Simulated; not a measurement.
**MgRh: response to strain**

Aim: deform MgRh (equal xy, yz and zx engineering shear strains of +2 %) and compute stress, forces and field gradients with LAPW, PAW and all-electron datasets made for the crystal.

Method: DFT LDA, scalar-relativistic.

### Step 1. The structure to begin with

The structure is cubic, space group Pm-3m (No. 221). The conventional cell has a = 3.099 Å, b = 3.099 Å, c = 3.099 Å, α = 90.00°, β = 90.00°, γ = 90.00°. Mg (site symmetry m-3m) is surrounded by 8 Rh at 2.68 Å. Rh (site symmetry m-3m) has 8 Mg at 2.68 Å as nearest neighbours.

Structure file:

```
CELL_PARAMETERS angstrom
3.09920 0.00000 0.00000
0.00000 3.09920 0.00000
0.00000 0.00000 3.09920
ATOMIC_POSITIONS crystal
Mg 0.00000 0.00000 0.00000
Rh 0.50000 0.50000 0.50000
```

Atoms are numbered in the order of the input: Mg1, Rh2.

### Step 2. The deformed structure

Space group Pm-3m before, R-3m after.

### Step 3. All-electron LAPW

input.yaml

```yaml
crystal:
  lattice:
    - [3.0992, 0.030992, 0.030992]
    - [0.030992, 3.0992, 0.030992]
    - [0.030992, 0.030992, 3.0992]
  atoms:
    - { symbol: Mg, position: [0.0, 0.0, 0.0] }
    - { symbol: Rh, position: [0.5, 0.5, 0.5] }
kpoints:
  mp_grid: { grid: [13, 13, 13] }
  band_path:
    path:
      - [0.0, 0.0, 0.0]
      - [0.5, 0.5, 0.5]
      - [0.5193194925, 0.4806805075, 0.5]
      - [0.5, -0.4806805075, 0.4806805075]
      - [0.5, 0.0, 0.0]
      - [0.0, 0.0, 0.0]
      - [0.4903402537, -0.4903402537, 0.0]
      - [0.5096597463, 0.0, 0.4903402537]
      - [0.5, 0.0, 0.5]
    npoints: 5
scf:
  occupations: { method: fermi_dirac, width: 0.05 }
hamiltonian:
  xc: lda
  pseudopotentials: { kind: all_electron, lapw: { basis_error: 0.00025 } }
output:
  forces: true
  stress: true
  eigenvalues: true
```

Command:

```sh
dft run input.yaml --threads 1 --pin off --max-ram 3072MiB --backend cpu --events-out ev --progress --plain --runs-dir out
```

Log:

```text
LAPW: plane waves up to 8.416 Å⁻¹, error target 2.5e-4 eV per atom; small_component_spin mean_spin; Mg in spheres of 1.218 Å, 10 of its electrons in bands, Dirac shells []; Rh in spheres of 1.448 Å, 27 of its electrons in bands, Dirac shells []
Engine: dft
Pseudopotentials: kind: all_electron
Pseudopotential: Mg, LAPW, valence charge 10, Koelling and Harmon's equation, gaussian nucleus
Pseudopotential: Rh, LAPW, valence charge 27, Koelling and Harmon's equation, gaussian nucleus
Functional definition: SPW92
  exchange = slater_x
  correlation = pw_c
Crystal: 2 atoms, lattice volume = 29.759 Å³
Basis set: ecut = 269.8517524931046 eV, 299 PW (Γ), exchange–correlation at level 2
Bands: 23, of which v1, the nominal top of the filled ones, is band 19 counted from 1 (18 counted from 0)
Symmetry: 12 space group operations
Space group: R-3m (ITA 166), of the structure as read, at distance tolerance 3.1e-5 Å
k-points: 231 of 2197
Non-local potential: Mg, projectors of the file, none
Non-local potential: Rh, projectors of the file, none
Initial density: superposition of atomic densities (chi_scale 0.1, normalization cell, long waves kept (reshape's long-wave potential 0.00 eV rms))
Initial wavefunctions: plane waves of lowest kinetic energy (no species holds an atomic orbital)
Functional: x = slater, c = lda
iter 1 solved again at ethr=1.55e-4 eV; its pass at ethr=1.00e-1 eV (dr2=5.73e-2 eV) is discarded
SCF iter   1: F=—  HF=-135493.508574 eV  |F-HF|=—  |Δ(HF+E_count)|=         —  Δρ=1.91e-2  dr2=5.78e-2  ethr=1.55e-4  ⟨swp⟩=3.0  Hψ=36371  notcnv=0
preconditioner: auto → none  [metal: Δε(μ)=0.008 eV  Ē_g=8.761 eV  σ=0.050 eV  W_gap=0.04  n_scr=6 (ndim 8)  ℏωp=22.6 eV  f_vac=0.000  D(μ)=1.90/eV (n_scr^D=18)  sad-step TF]
SCF iter   2: F=—  HF=-135493.567876 eV  |F-HF|=—  |Δ(HF+E_count)|=   5.93e-2  Δρ=2.63e-2  dr2=3.65e-1  ethr=1.55e-4  ⟨swp⟩=3.0  Hψ=17232  notcnv=0
SCF iter   3: F=—  HF=-135493.248074 eV  |F-HF|=—  |Δ(HF+E_count)|=   3.20e-1  Δρ=7.84e-3  dr2=2.50e-2  ethr=1.55e-4  ⟨swp⟩=2.3  Hψ=15597  notcnv=0
iter 4 solved again at ethr=5.96e-7 eV; its pass at ethr=6.76e-5 eV (dr2=2.20e-4 eV) is discarded
SCF iter   4: F=—  HF=-135493.233672 eV  |F-HF|=—  |Δ(HF+E_count)|=         —  Δρ=7.72e-4  dr2=2.22e-4  ethr=5.96e-7  ⟨swp⟩=2.0  Hψ=25665  notcnv=0
the basis was enlarged: its passes take 1.4 MiB over the memory plan, 1 of 1 planned eigensolver slots
SCF iter   5: F=—  HF=-135493.233541 eV  |F-HF|=—  |Δ(HF+E_count)|=   1.31e-4  Δρ=2.73e-4  dr2=1.67e-5  ethr=5.96e-7  ⟨swp⟩=2.0  Hψ=14948  notcnv=0
SCF iter   6: F=—  HF=-135493.233539 eV  |F-HF|=—  |Δ(HF+E_count)|=   2.73e-6  Δρ=1.74e-5  dr2=9.84e-8  ethr=4.50e-8  ⟨swp⟩=2.0  Hψ=14947  notcnv=0
SCF iter   7: F=-135493.233538 eV  HF=-135493.233538 eV  |F-HF|=1.43e-9  |Δ(HF+E_count)|=   1.51e-7  Δρ=2.13e-6  dr2=8.05e-10  ethr=2.66e-10  ⟨swp⟩=2.0  Hψ=14951  notcnv=0
SCF 1 converged in 7 iterations: F = -135493.233538 eV  dr2 = 8.05e-10
NSCF: frozen V_eff on 41 k-points
SCF converged after 7 iterations
Free energy (F): -135493.233538 eV
Harris-Foulkes:  -135493.233538 eV  (|F-HF|=1.43e-9)
Internal energy: -135493.222325 eV  (E = F + TS)
E sigma→0 (E₀):  -135493.227932 eV
Entropy (-TS):   -0.011214 eV (-5.607 meV/atom)
Fermi energy:    14.410397 eV
--- Per-component energies (eV) ---
  E_band       = -3258.549026
  E_kinetic    = 140879.872100
  E_xc         = -4081.464210
  E_electrostatic = -272291.630215  (all electrons and nuclei)
  E_smearing   = -0.011214  (= −TS)
  E_closure    = 0.000000  (closes the sum)
  E_atoms      = -135481.955107  (free atoms, spherical and without spin; not in F)
  Σ components = -135493.233538   (vs F -135493.233538, Δ=0.00e0)
  Basis errors (estimates in eV, not in F): energy 6.2e-5 per atom: plane waves 5.6e-5 (2.9e-5 summed), levels above the bands 1.2e-83, relativity 2.4e-9, radial functions 6.5e-6, core shells 3.2e-8; eigenvalues (radial functions only) 6.9e-7; not estimated: angular momenta, meshes, grids; target (lapw.basis_error) 2.5e-4; muffin-tin radii Mg 1.218 Å, Rh 1.448 Å
--- Forces (eV/Å), atoms counted from 1 ---
  atom   1  Mg    -0.00000000    -0.00000000    -0.00000000
  atom   2  Rh     0.00000000     0.00000000     0.00000000
  max |Σ_I F_I| component: 1.05e-30 eV/Å
--- Stress (GPa, compression-positive) ---
       -6.116163      -1.436624      -1.436624
       -1.436624      -6.116163      -1.436624
       -1.436624      -1.436624      -6.116163
  P = ⅓ Tr σ = -6.1162 GPa (-61.162 kbar)
--- Band table (eV; the first three rows and the last of 231) ---
  k-point 0: bands = ["-281.1137", "-281.1137", "-281.0641", "-281.0641", "-281.0599", "-62.6674", "-58.8518", "-30.6210", "-30.6210", "-30.6061", "-26.2668", "-26.2668", "-26.2634", "7.4165", "11.5143", "11.5143", "14.2079", "14.2079", "14.2974", "22.6562", "22.6562", "22.6917", "25.9448"]
  k-point 1: bands = ["-281.1137", "-281.1137", "-281.0641", "-281.0641", "-281.0599", "-62.6670", "-58.8517", "-30.6247", "-30.6205", "-30.6071", "-26.2681", "-26.2669", "-26.2638", "7.5217", "11.5402", "11.5632", "14.1364", "14.1732", "14.2694", "21.9137", "22.8125", "22.8335", "25.8038"]
  k-point 2: bands = ["-281.1137", "-281.1137", "-281.0641", "-281.0641", "-281.0599", "-62.6660", "-58.8516", "-30.6372", "-30.6188", "-30.6074", "-26.2726", "-26.2672", "-26.2644", "7.8301", "11.6133", "11.6967", "13.9474", "14.0043", "14.2739", "20.4860", "23.2512", "23.2632", "25.4245"]
  k-point 230: bands = ["-281.1137", "-281.1137", "-281.0641", "-281.0641", "-281.0599", "-62.6499", "-58.8473", "-30.6900", "-30.6897", "-30.6817", "-26.2918", "-26.2915", "-26.2885", "11.3128", "11.3538", "11.3951", "15.0329", "15.0459", "18.5173", "18.8870", "19.2122", "21.8029", "23.3209"]
```

It took 35 s on 1 thread of Intel Xeon Platinum 8488C (Sapphire Rapids), shared host; peak memory 0.83 GiB.

Result: pressure -6.12 GPa; no gap.

### Step 4. PAW on the default files

input.yaml

```yaml
crystal:
  lattice:
    - [3.0992, 0.030992, 0.030992]
    - [0.030992, 3.0992, 0.030992]
    - [0.030992, 0.030992, 3.0992]
  atoms:
    - { symbol: Mg, position: [0.0, 0.0, 0.0] }
    - { symbol: Rh, position: [0.5, 0.5, 0.5] }
kpoints:
  mp_grid: { grid: [13, 13, 13] }
scf:
  occupations: { method: fermi_dirac, width: 0.05 }
hamiltonian:
  xc: lda
  pseudopotentials: { kind: paw }
output:
  forces: true
  stress: true
  eigenvalues: true
  efg: { contact_densities: true }
  write_density: true
  write_potential: true
  elf: true
  volumetric_format: npy
```

Command:

```sh
dft run input.yaml --threads 1 --pin off --max-ram 3072MiB --backend cpu --events-out ev --progress --plain --runs-dir out
```

Log:

```text
Rh: output.efg is read without spin–orbit coupling, which moves field gradients at and beside such atoms by some per cent and up to a factor of two; PAW files take it under magnetization.noncollinear and magnetization.spin_orbit
Engine: dft
Pseudopotentials: kind: paw
Pseudopotential: Mg, paw, valence charge 10, recommended cutoff 420 eV (normal)
Pseudopotential: Rh, paw, valence charge 17, recommended cutoff 420 eV (normal)
Functional definition: SPW92
  exchange = slater_x
  correlation = pw_c
Crystal: 2 atoms, lattice volume = 29.759 Å³
Basis set: ecut = 420 eV, 595 PW (Γ)
Bands: 18, of which v1, the nominal top of the filled ones, is band 14 counted from 1 (13 counted from 0)
Symmetry: 12 space group operations
Space group: R-3m (ITA 166), of the structure as read, at distance tolerance 3.1e-5 Å
k-points: 231 of 2197
Non-local potential: Mg, projectors of the file, l = 0: 3, l = 1: 2, l = 2: 1
Non-local potential: Rh, projectors of the file, l = 0: 3, l = 1: 2, l = 2: 2, l = 3: 1
PAW form: soft (Blöchl's): semilocal exchange-correlation on the pseudo side does not see the compensation charge
PAW frozen core: Mg, regenerated for the run's functional, and the local potential with it (the file was generated under x = pbe(κ = 0.804, μ = 0.2195149727645171), c = pbe(β = 0.06672455060314922))
PAW frozen core: Rh, regenerated for the run's functional, and the local potential with it (the file was generated under x = pbe(κ = 0.804, μ = 0.2195149727645171), c = pbe(β = 0.06672455060314922))
PAW one-centre angular grid: Mg, 110 points (default); XC on 64 Gauss nodes
PAW one-centre angular grid: Rh, 590 points (default); XC on 64 Gauss nodes
Initial density: superposition of atomic densities (neutral atoms: chi_scale 0, normalization atom), corrected by the library's trained network
Initial wavefunctions: pseudopotential atomic-orbital guess
Functional: x = slater, c = lda
SCF iter   1: F=—  HF=-8181.053760 eV  |F-HF|=—  |Δ(HF+E_count)|=         —  Δρ=8.80e-3  dr2=1.08e-2  ethr=1.77e-3  ⟨swp⟩=5.3  Hψ=18408  notcnv=0
preconditioner: auto → none  [metal: Δε(μ)=0.017 eV  Ē_g=8.899 eV  σ=0.050 eV  W_gap=0.09  n_scr=6 (ndim 8)  ℏωp=22.6 eV  f_vac=0.000  D(μ)=1.31/eV (n_scr^D=6)  sad-step TF]
SCF iter   2: F=—  HF=-8181.049203 eV  |F-HF|=—  |Δ(HF+E_count)|=   4.56e-3  Δρ=4.19e-3  dr2=2.74e-3  ethr=3.99e-5  ⟨swp⟩=2.0  Hψ=9813  notcnv=0  defer=28
SCF iter   3: F=—  HF=-8181.048359 eV  |F-HF|=—  |Δ(HF+E_count)|=   8.43e-4  Δρ=6.41e-4  dr2=3.64e-5  ethr=1.02e-5  ⟨swp⟩=2.0  Hψ=6701  notcnv=0  defer=28
SCF iter   4: F=—  HF=-8181.048364 eV  |F-HF|=—  |Δ(HF+E_count)|=   4.75e-6  Δρ=1.56e-4  dr2=2.71e-6  ethr=1.35e-7  ⟨swp⟩=2.1  Hψ=7252  notcnv=0  defer=28
iter 5 did not close the SCF: its close was put off for the readings that it lacked (scf_convergence_deferred on its scf_iter line)
SCF iter   5: F=-8181.048365 eV  HF=-8181.048365 eV  |F-HF|=4.00e-8  |Δ(HF+E_count)|=   1.02e-6  Δρ=1.62e-5  dr2=7.08e-8  ethr=1.00e-8  ⟨swp⟩=2.1  Hψ=6037  notcnv=0  defer=28
SCF iter   6: F=-8181.048365 eV  HF=-8181.048365 eV  |F-HF|=2.06e-10  |Δ(HF+E_count)|=   1.35e-9  Δρ=1.22e-6  dr2=2.67e-10  ethr=2.62e-10  ⟨swp⟩=5.7  Hψ=23463  notcnv=0
SCF 1 converged in 6 iterations: F = -8181.048365 eV  dr2 = 2.67e-10
SCF converged after 6 iterations
Free energy (F): -8181.048365 eV
Harris-Foulkes:  -8181.048365 eV  (|F-HF|=2.06e-10)
Internal energy: -8181.037149 eV  (E = F + TS)
E sigma→0 (E₀):  -8181.042757 eV
Entropy (-TS):   -0.011216 eV (-5.608 meV/atom)
Fermi energy:    13.590615 eV
--- Per-component energies (eV) ---
  E_band       = -470.062343
  E_kinetic    = 653.630151
  E_local      = -3259.974586  (includes V_loc(G=0)·N_el)
  E_nonlocal   = 459.655408
  E_hartree    = 1148.601285
  E_xc         = -250.137894
  E_vxc        = -316.564244  (∫ρ·V_xc dr)
  E_paw        = -3736.111598  (= ΣΔE_a)
  E_vpaw       = -304.011770  (= ΣTr[D̂ρ^β])
  E_aug_tail   = 0.000773  (compensation charges beyond the density's cutoff)
  E_ewald      = -3197.473650
  E_core_change = 0.772962  (= ΣΔE_core)
  E_smearing   = -0.011216  (= −TS)
  E_closure    = -0.000000  (closes the sum)
  Σ components = -8181.048365   (vs F -8181.048365, Δ=0.00e0)
--- Forces (eV/Å), atoms counted from 1 ---
  atom   1  Mg    -0.00000000     0.00000000     0.00000000
  atom   2  Rh     0.00000000     0.00000000     0.00000000
  max |Σ_I F_I| component: 4.21e-29 eV/Å
--- Stress (GPa, compression-positive) ---
       -6.164881      -1.433930      -1.433930
       -1.433930      -6.164881      -1.433930
       -1.433930      -1.433930      -6.164881
  P = ⅓ Tr σ = -6.1649 GPa (-61.649 kbar)
--- PAW observables at the nuclei: V_zz in 10²¹ V/m², potentials from the cell's mean, atoms counted from 1 ---
  atom   1  Mg V_zz =    +0.114708   η = 0.0000   by run symmetry: allowed
            electrostatic potential = -1109.263082 V   contact ρ = 7717.723736 e/Å³
  atom   2  Rh V_zz =    -0.450927   η = 0.0000   by run symmetry: allowed
            electrostatic potential = -7021.245799 V   contact ρ = 786595.620798 e/Å³
--- Band table (eV; the first three rows and the last of 231) ---
  k-point 0: bands = ["-63.5020", "-59.6776", "-31.4586", "-31.4586", "-31.4431", "-27.0993", "-27.0993", "-27.0961", "6.5956", "10.6968", "10.6968", "13.3881", "13.3881", "13.4777", "21.8373", "21.8373", "21.8734", "25.1126"]
  k-point 1: bands = ["-63.5017", "-59.6775", "-31.4622", "-31.4580", "-31.4441", "-27.1007", "-27.0994", "-27.0965", "6.7009", "10.7228", "10.7458", "13.3166", "13.3535", "13.4496", "21.0937", "21.9935", "22.0148", "24.9727"]
  k-point 2: bands = ["-63.5007", "-59.6774", "-31.4746", "-31.4563", "-31.4445", "-27.1052", "-27.0997", "-27.0970", "7.0097", "10.7958", "10.8791", "13.1279", "13.1848", "13.4540", "19.6653", "22.4314", "22.4439", "24.5962"]
  k-point 230: bands = ["-63.4847", "-59.6731", "-31.5273", "-31.5271", "-31.5185", "-27.1243", "-27.1240", "-27.1211", "10.4951", "10.5360", "10.5772", "14.2120", "14.2250", "17.6977", "18.0671", "18.3923", "20.9795", "22.4949"]
```

It took 6.6 s on 1 thread of Intel Xeon Platinum 8488C (Sapphire Rapids), shared host; peak memory 0.46 GiB.

In short: pressure -6.16 GPa; no gap; Vzz Mg1 0.11 (η = 0.00), Rh2 -0.45 (η = 0.00) (10²¹ V/m²).

The fields are shown in the conventional cell of this run's space group, carried over from its grid by interpolation.

Density in a lattice plane of the grid's cell (edges 4.34 and 5.48 Å, at 0.000 of the third edge), which holds Mg and Rh.

Values in e/Å³, 12 rows by 10 columns:
```
 7.28  1.69  0.17  0.17  0.22  0.25  0.22  0.17  0.17  1.69
 0.21  0.16  0.15  0.18  0.25  0.30  0.25  0.18  0.15  0.16
 0.24  0.21  0.17  0.18  0.23  0.26  0.23  0.18  0.17  0.21
 1.28  0.74  0.31  0.19  0.18  0.18  0.18  0.19  0.31  0.74
 8.34  4.43  0.83  0.24  0.15  0.14  0.15  0.24  0.83  4.43
15.27  8.67  1.56  0.28  0.15  0.13  0.15  0.28  1.56  8.67
 8.34  4.43  0.83  0.24  0.15  0.14  0.15  0.24  0.83  4.43
 1.28  0.74  0.31  0.19  0.18  0.18  0.18  0.19  0.31  0.74
 0.24  0.21  0.17  0.18  0.23  0.26  0.23  0.18  0.17  0.21
 0.21  0.16  0.15  0.18  0.25  0.30  0.25  0.18  0.15  0.16
 7.28  1.69  0.17  0.17  0.22  0.25  0.22  0.17  0.17  1.69
31.34  8.16  0.24  0.17  0.21  0.23  0.21  0.17  0.24  8.16
```
Columns run along the first of these edges and rows up along the second, over one cell in 10 and 12 even steps from the bottom left corner. Atoms in the plane (fractional): Mg at (0.00, 0.00), Rh at (0.00, 0.50).

ELF in the same plane.

Values, 12 rows by 10 columns:
```
0.39 0.29 0.09 0.30 0.29 0.26 0.29 0.30 0.09 0.29
0.08 0.10 0.25 0.31 0.28 0.27 0.28 0.31 0.25 0.10
0.30 0.30 0.32 0.32 0.30 0.30 0.30 0.32 0.32 0.30
0.43 0.31 0.25 0.32 0.31 0.27 0.31 0.32 0.25 0.31
0.74 0.62 0.31 0.29 0.32 0.30 0.32 0.29 0.31 0.62
0.78 0.74 0.44 0.27 0.32 0.32 0.32 0.27 0.44 0.74
0.74 0.62 0.31 0.29 0.32 0.30 0.32 0.29 0.31 0.62
0.43 0.31 0.25 0.32 0.31 0.27 0.31 0.32 0.25 0.31
0.30 0.30 0.32 0.32 0.30 0.30 0.30 0.32 0.32 0.30
0.08 0.10 0.25 0.31 0.28 0.27 0.28 0.31 0.25 0.10
0.39 0.29 0.09 0.30 0.29 0.26 0.29 0.30 0.09 0.29
0.17 0.40 0.09 0.29 0.33 0.33 0.33 0.29 0.09 0.40
```
Columns run along the first of these edges and rows up along the second, over one cell in 10 and 12 even steps from the bottom left corner. Atoms in the plane (fractional): Mg at (0.00, 0.00), Rh at (0.00, 0.50).

Both are smooth fields of the valence electrons: close to the nuclei they are not physical.

[end of part 1 of 2]
